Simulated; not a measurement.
# BGeHCl (quartet): correlated methods under varied settings at distance B2–Ge3 = 2.449 Å

What do other methods and options give for BGeHCl (quartet) at this geometry, and how long do they take?

Program: an electronic-structure code, Gaussian basis. Level of theory: the settings change from run to run. These are calculated values, not measurements.

23 further runs of the same task are left out: 1 for a mislabelled method, 18 that didn't finish, 4 set aside as unsound or not needed.

### 1 The geometry

The geometry derives from a PBE0/def2-TZVP stationary point (not a proven minimum). One bond is set to the value named and the two fragments are kept rigid. No spin-orbit coupling is included. The filled d shell of Ge may be among the frozen orbitals whatever the setting's name suggests; the logs give the count.

4 atoms, charge 0, spin multiplicity 4.

Atoms are counted from 1 here; the program's logs count them from 0.

Bond lengths: Cl1–B2 1.724 Å, B2–Ge3 2.449 Å, Ge3–H4 1.547 Å. Angles: Cl1–B2–Ge3 123.1°, B2–Ge3–H4 123.1°.

### 2 MP2 on UHF/cc-pVDZ

Input file in.yaml:

```yaml
crystal:
  periodic: [false, false, false]
  atoms:
    - {symbol: Cl, position_ang: [0.000000, 0.015808, 2.405504]}
    - {symbol: B, position_ang: [0.000000, 0.909204, 0.930622]}
    - {symbol: Ge, position_ang: [0.000000, -0.152061, -1.276484]}
    - {symbol: H, position_ang: [0.000000, 0.650692, -2.598868]}
basis:
  gaussian: {orbitals: cc-pVDZ}
magnetization: {spin_polarized: true, initial_magnetization: 3}
correlation: {method: mp2, electrons: valence}
```

The run is started by

```bash
$ dft run in.yaml --threads 1 --pin off --events-out ev --progress --plain --max-ram 2393MiB
```

Output:

```text
Functional definition: HF
  name "HF"
  cite "Fock, Z. Phys. 61, 126 (1930) doi:10.1007/BF01340294"
  parent pbe
  exchange = exact_x
  correlation = 0
699 factors; integrals over basis functions are off by at most 1.1e-3 eV
mean field evaluation 1: about -69659.2617 eV, gradient 9.4e0 eV
mean field evaluation 2: about -69659.2900 eV, gradient 9.5e0 eV
mean field evaluation 4: about -69660.9603 eV, gradient 2.7e0 eV
mean field evaluation 8: about -69661.1749 eV, gradient 2.2e-1 eV
mean field evaluation 16: about -69661.1785 eV, gradient 2.3e-6 eV
mean field -69661.17847148 eV, -2560.0010907842 hartree, gradient 2.3e-6 eV, S^2 3.762789; 4 other end points of the search recorded, 0 dependent functions left out
15 core orbitals not correlated: weight in the atoms' cores, before any rotation towards them, 1.000 or more for the frozen orbitals, at most 0.000 for the correlated occupied ones
reference -69661.17847148 eV, -2560.0010907842 hartree; 14, 11 occupied and 35, 38 virtual orbitals, 699 factors
second order -7.34503070 eV of doubles, -0.00000000 eV of singles
Total energy: -69668.52350218 eV, -2560.2710156839 hartree
```

Wall time 2 s (1 thread of Arm Neoverse V1, shared host).

From the report: ⟨S²⟩ of the determinant 3.763 (pure quartet: 3.75).

### 3 CASSCF(3,6)/STO-3G

in.yaml: that of step 2 with these lines changed.

```diff
@@ -8,4 +8,6 @@
 basis:
-  gaussian: {orbitals: cc-pVDZ}
-magnetization: {spin_polarized: true, initial_magnetization: 3}
-correlation: {method: mp2, electrons: valence}
+  gaussian: {orbitals: STO-3G}
+magnetization: {spin_polarized: false, initial_magnetization: 3}
+correlation: {active_space: {window: {electrons: 3, orbitals: 6}, states: [{multiplicity: 4, weights: [0.5, 0.5, 1]}]}}
+scf: {lower_state_search: off}
+output: {forces: true}
```

Launched as before.

Output, cut to the lines that bear on the results:

```text
Functional definition: HF
  name "HF"
  cite "Fock, Z. Phys. 61, 126 (1930) doi:10.1007/BF01340294"
  parent pbe
[...]
476 factors; integrals over basis functions are off by at most 4.0e-8 eV
[...]
mean field -68875.26156952 eV, -2531.1191773508 hartree, gradient 1.4e-6 eV, S^2 3.750000; 0 other end points of the search recorded, 0 dependent functions left out
reference -68875.26156952 eV, -2531.1191773508 hartree; 29, 26 occupied and 4, 7 virtual orbitals, 476 factors
state -68874.55120903 eV, -2531.0930720844 hartree
state -68873.47460522 eV, -2531.0535076239 hartree
state -68872.65804185 eV, -2531.0234994736 hartree
[...]
Total energy: -68873.33547449 eV, -2531.0483946639 hartree
Atom 0 at     0.000000     0.015808     2.405504 Å, force    -0.000000    -1.207010     1.770460 eV/Å
Atom 1 at     0.000000     0.909204     0.930622 Å, force     0.000000     0.860840    -2.614215 eV/Å
Atom 2 at     0.000000    -0.152061    -1.276484 Å, force    -0.000000     1.324110    -0.683675 eV/Å
Atom 3 at     0.000000     0.650692    -2.598868 Å, force     0.000000    -0.977939     1.527430 eV/Å
Dipole moment:    -0.000000     0.012860    -0.835569 e Å
Checks for a lower state left out: stability, starts, cluster_reference, orbital_swaps, neighbouring_geometries, increment
```

Run time: 0.93 s. Hardware: 1 thread of Arm Neoverse V1, shared host.

From the report: 20 determinants; active occupations (of the averaged states) 1.00, 0.69, 0.66, 0.56, 0.09, 0.00.

### 4 MP2 on ROHF/cc-pVDZ

Input file in.yaml:

```yaml
crystal:
  periodic: [false, false, false]
  atoms:
    - {symbol: Cl, position_ang: [0.000000, 0.015808, 2.405504]}
    - {symbol: B, position_ang: [0.000000, 0.909204, 0.930622]}
    - {symbol: Ge, position_ang: [0.000000, -0.152061, -1.276484]}
    - {symbol: H, position_ang: [0.000000, 0.650692, -2.598868]}
basis:
  gaussian: {orbitals: cc-pVDZ, fitting: {mean_field: def2-universal-jkfit}}
magnetization: {spin_polarized: false, initial_magnetization: 3}
correlation: {method: mp2, electrons: outside_noble_gas}
output: {forces: true}
```

The command is unchanged.

Output, cut to the lines that bear on the results:

```text
Functional definition: HF
  name "HF"
  cite "Fock, Z. Phys. 61, 126 (1930) doi:10.1007/BF01340294"
  parent pbe
[...]
487 factors; integrals over basis functions are off by at most 3.8e-1 eV
[...]
mean field -69661.07571845 eV, -2559.9973146799 hartree, gradient 1.8e-6 eV, S^2 3.750000; 2 other end points of the search recorded, 0 dependent functions left out
[...]
20 core orbitals not correlated: weight in the atoms' cores, before any rotation towards them, 1.000 or more for the frozen orbitals, at most 0.000 for the correlated occupied ones
reference -69661.07571845 eV, -2559.9973146799 hartree; 9, 6 occupied and 35, 38 virtual orbitals, 487 factors
second order -6.89398524 eV of doubles, -0.05757570 eV of singles
[...]
Total energy: -69668.02727938 eV, -2560.2527798324 hartree
Atom 0 at     0.000000     0.015808     2.405504 Å, force     0.000000    -0.173142     0.055579 eV/Å
Atom 1 at     0.000000     0.909204     0.930622 Å, force    -0.000000    -0.749326    -2.310128 eV/Å
Atom 2 at     0.000000    -0.152061    -1.276484 Å, force    -0.000000     0.839665     2.202870 eV/Å
Atom 3 at     0.000000     0.650692    -2.598868 Å, force     0.000000     0.082802     0.051679 eV/Å
Dipole moment:     0.000000    -0.079597    -0.002624 e Å
```

Wall time 2.8 s (1 thread of Arm Neoverse V1, shared host).

### 5 BCCD on UHF/cc-pVDZ

in.yaml: that of step 4 with these lines changed.

```diff
@@ -9,4 +9,3 @@
   gaussian: {orbitals: cc-pVDZ, fitting: {mean_field: def2-universal-jkfit}}
-magnetization: {spin_polarized: false, initial_magnetization: 3}
-correlation: {method: mp2, electrons: outside_noble_gas}
-output: {forces: true}
+magnetization: {spin_polarized: true, initial_magnetization: 3}
+correlation: {method: bccd, electrons: outside_noble_gas}
```

The command is unchanged.

Output, cut to the lines that bear on the results:

```text
Functional definition: HF
  name "HF"
  cite "Fock, Z. Phys. 61, 126 (1930) doi:10.1007/BF01340294"
  parent pbe
[...]
487 factors; integrals over basis functions are off by at most 3.8e-1 eV
[...]
mean field -69661.17632953 eV, -2560.0010120689 hartree, gradient 2.1e-6 eV, S^2 3.762791; 4 other end points of the search recorded, 0 dependent functions left out
determinant -69661.17632953 eV, -2560.0010120689 hartree, with singles and doubles -69669.06482602 eV, -2560.2909089678 hartree
determinant -69659.98942770 eV, -2559.9573942313 hartree, with singles and doubles -69667.66546002 eV, -2560.2394832159 hartree
determinant -69658.19626642 eV, -2559.8914967695 hartree, with singles and doubles -69666.43277669 eV, -2560.1941829393 hartree
20 core orbitals not correlated: weight in the atoms' cores, before any rotation towards them, 1.000 or more for the frozen orbitals, at most 0.000 for the correlated occupied ones
reference -69661.17632953 eV, -2560.0010120689 hartree; 9, 6 occupied and 35, 38 virtual orbitals, 487 factors
second order -6.86093918 eV of doubles, -0.00000000 eV of singles
cycle   1  -7.86960261 eV  change    1.9e-2 eV  update   1.4e-2
[...]
cycle  11  -7.86495037 eV  change   -3.9e-6 eV  update   1.2e-5
Total energy: -69669.04127989 eV, -2560.2900436639 hartree
```

Run time: 6 s. Hardware: 1 thread of Arm Neoverse V1, shared host.

From the report: ⟨S²⟩ of the determinant 3.763 (pure quartet: 3.75); correlation -7.8650 eV; largest double amplitude 0.06.

### 6 CISD/cc-pVDZ

Input file in.yaml:

```yaml
crystal:
  periodic: [false, false, false]
  atoms:
    - {symbol: Cl, position_ang: [0.000000, 0.015808, 2.405504]}
    - {symbol: B, position_ang: [0.000000, 0.909204, 0.930622]}
    - {symbol: Ge, position_ang: [0.000000, -0.152061, -1.276484]}
    - {symbol: H, position_ang: [0.000000, 0.650692, -2.598868]}
basis:
  gaussian: {orbitals: cc-pVDZ}
magnetization: {spin_polarized: false, initial_magnetization: 3}
correlation: {active_space: {ras: {orbitals: [6, 3, 35], electrons: 15, max_holes: 2, max_particles: 2}, fixed_orbitals: true}}
accuracy: high
output: {forces: true}
```

The command is unchanged.

Output, cut to the lines that bear on the results:

```text
Functional definition: HF
  name "HF"
  cite "Fock, Z. Phys. 61, 126 (1930) doi:10.1007/BF01340294"
  parent pbe
[...]
1345 factors; integrals over basis functions are off by at most 4.4e-9 eV
[...]
mean field -69661.07795447 eV, -2559.9973968522 hartree, gradient 1.4e-8 eV, S^2 3.750000; 2 other end points of the search recorded, 0 dependent functions left out
reference -69661.07795447 eV, -2559.9973968522 hartree; 29, 26 occupied and 35, 38 virtual orbitals, 1345 factors
state -69668.24068890 eV, -2560.2606224876 hartree
[...]
Total energy: -69668.24068890 eV, -2560.2606224876 hartree
Atom 0 at     0.000000     0.015808     2.405504 Å, force     0.000000    -0.237748     0.180295 eV/Å
Atom 1 at     0.000000     0.909204     0.930622 Å, force    -0.000000    -0.687833    -2.445892 eV/Å
Atom 2 at     0.000000    -0.152061    -1.276484 Å, force    -0.000000     0.840137     2.192126 eV/Å
Atom 3 at     0.000000     0.650692    -2.598868 Å, force    -0.000000     0.085444     0.073470 eV/Å
Dipole moment:     0.000000    -0.067997    -0.025343 e Å
```

It took 51 s on 1 thread of Arm Neoverse V1, shared host.

From the report: 293,138 determinants.

### 7 All runs side by side

Where basis and cores are those of an earlier UCCSDT(Q)/cc-pVDZ run (-69669.4140 eV), and the state is the same kind, the miss against it is given.

```csv
level,correlated,functions,energy (eV),from UCCSDT(Q) (meV),time
MP2 on UHF/cc-pVDZ,valence,64,-69668.5235,,2 s
"CASSCF(3,6)/STO-3G (mean of several states)",,33,-68873.3355,,0.93 s
MP2 on ROHF/cc-pVDZ,outside noble gas,64,-69668.0273,1386.7,2.8 s
BCCD on UHF/cc-pVDZ,outside noble gas,64,-69669.0413,372.7,6 s
CISD/cc-pVDZ,outside noble gas,64,-69668.2407,1173.3,51 s
```

### 8 Summary of results

| quantity | value |
| --- | --- |
| runs | 5 |
| quickest | CASSCF(3,6)/STO-3G (mean of several states), 0.93 s |
| slowest | CISD/cc-pVDZ, 51 s |

In words: Total energies in different bases, with other cores or another treatment of relativity can't be set against each other. CISD/cc-pVDZ took 55 times as long as CASSCF(3,6)/STO-3G (mean of several states); the jobs differ in more than the method. Among the correlated runs with a miss given, it spans +373 to +1387 meV.
